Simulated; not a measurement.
Working through a single point of SrAsO₃, space group Pm-3m

Program: the program's Python interface.

Input file `POSCAR_sraso3`:
```text
SrAsO3
1.0
   3.97487900    0.00000000    0.00000000
   0.00000000    3.97487900    0.00000000
   0.00000000    0.00000000    3.97487900
Sr As O
1 1 3
Direct
   0.00000000    0.00000000    0.00000000
   0.50000000    0.50000000    0.50000000
   0.50000000    0.50000000    0.00000000
   0.50000000    0.00000000    0.50000000
   0.00000000    0.50000000    0.50000000
```

The cells in order, each with its output:

In [1]:
```python
import dft as az
from ase.io import read
import numpy as np

atoms = read("POSCAR_sraso3", format="vasp")
system = az.Crystal.from_ase(atoms)

system.resolved().tree()["lattice"]
```
Out [1]:
```text
((3.974879, 0.0, 0.0), (0.0, 3.974879, 0.0), (0.0, 0.0, 3.974879))
```

In [2]:
```python
# settings of the run
base = (
    system.calculation()
    .functional("pbe")
    .kpoints(5, 5, 5)  # symmetry reduces this mesh to its irreducible points
    .occupations("fermi_dirac", width=0.1)  # smearing steadies the SCF of a metal
    .stress()  # positive in compression
)
res = base.run()
report = res.report
```
```text
DeckWarning: basis.ecutwfc = 420 eV, auto-derived from the records' recommended cutoffs: set by Sr (normal level)
```

In [3]:
```python
[(site.symbol, site.position_frac.round(4).tolist()) for site in res.lattice.sites]
```
Out [3]:
```text
[(<Element.SR: 'Sr'>, [0.0, 0.0, 0.0]), (<Element.AS: 'As'>, [0.5, 0.5, 0.5]),
 (<Element.O: 'O'>, [0.5, 0.5, 0.0]), (<Element.O: 'O'>, [0.5, 0.0, 0.5]),
 (<Element.O: 'O'>, [0.0, 0.5, 0.5])]
```

In [4]:
```python
report["kweights"]
```
Out [4]:
```text
[0.008, 0.048, 0.048, 0.096, 0.192, 0.096, 0.064, 0.192, 0.192, 0.064]
```

In [5]:
```python
report["n_electrons"]
```
Out [5]:
```text
43.0
```

In [6]:
```python
for key in ("converged", "n_iterations", "n_electrons", "n_kpoints", "n_pw", "n_symmetry_ops", "free_energy_ev", "fermi_energy_ev"):
    print(f"{key:18s} {report[key]}")
```
```text
converged          True
n_iterations       8
n_electrons        43.0
n_kpoints          10
n_pw               1237
n_symmetry_ops     48
free_energy_ev     -10104.386956329523
fermi_energy_ev    11.038014800886392
```

In [7]:
```python
print("doubts on the final state:", report["published_state_doubts"] or "none")
print("warnings:", sorted({n["data"]["kind"] for n in res.notices if n["data"].get("severity") in ("warning", "doubt")}) or "none")
```
```text
doubts on the final state: none
warnings: none
```

In [8]:
```python
print("energy terms (eV)")
for term, value in report["components"].items():
    if abs(value) > 1e-9:
        print(f"  {term:26s} {value:16.5f}")
```
```text
energy terms (eV)
  e_band                           -265.26883
  e_kinetic                         874.32671
  e_local                         -3253.47008
  e_nonlocal                       -321.53766
  e_hartree                        1440.40131
  e_xc                             -475.54484
  e_vxc                            -526.15319
  e_paw                           -5005.84958
  e_vpaw                             80.75231
  e_augmentation_tail                 0.00720
  e_ewald                         -3362.67578
  e_smearing                         -0.04423
```

In [9]:
```python
# pressure is a third of the trace
stress = np.array(report["stress_gpa"])
print(f"pressure {np.trace(stress) / 3:.3f} GPa")
np.round(stress, 3) + 0.0
```
```text
pressure -0.135 GPa
```
Out [9]:
```text
array([[-0.135,  0.   ,  0.   ],
       [ 0.   , -0.135,  0.   ],
       [ 0.   ,  0.   , -0.135]])
```

Notes:
- Absolute energies stand on the zero of these potentials, so only differences at equal settings mean something. A total without «per atom» is that of the cell as typed.
- The cell holds an odd number of electrons and is run without spin, so a magnetic state may lie lower.
- The energy terms are those on the plane-wave grid, with the one-centre PAW part apart; e_band, e_vxc and e_vpaw aren't summands of the total.
- The mesh is modest for a metal, so energies can be off by several to tens of meV an atom and pressures by half a GPa or more; differences at equal mesh fare better.
- Only differences from the Fermi energy are physical; the zero of the scale is a convention.
- Pressure is positive in compression.
- The structure comes from a database of computed cells and needn't be a stable or known phase.
- Levels are Kohn-Sham eigenvalues on this mesh, without spin-orbit coupling.
- Warnings are shown shortened and without file and line.
- The whole script took 2.5 s on 1 thread of Arm Neoverse V1 (shared host), peak memory 0.42 GiB.

(Lines on the test bed's own set-up are left out of the output.)
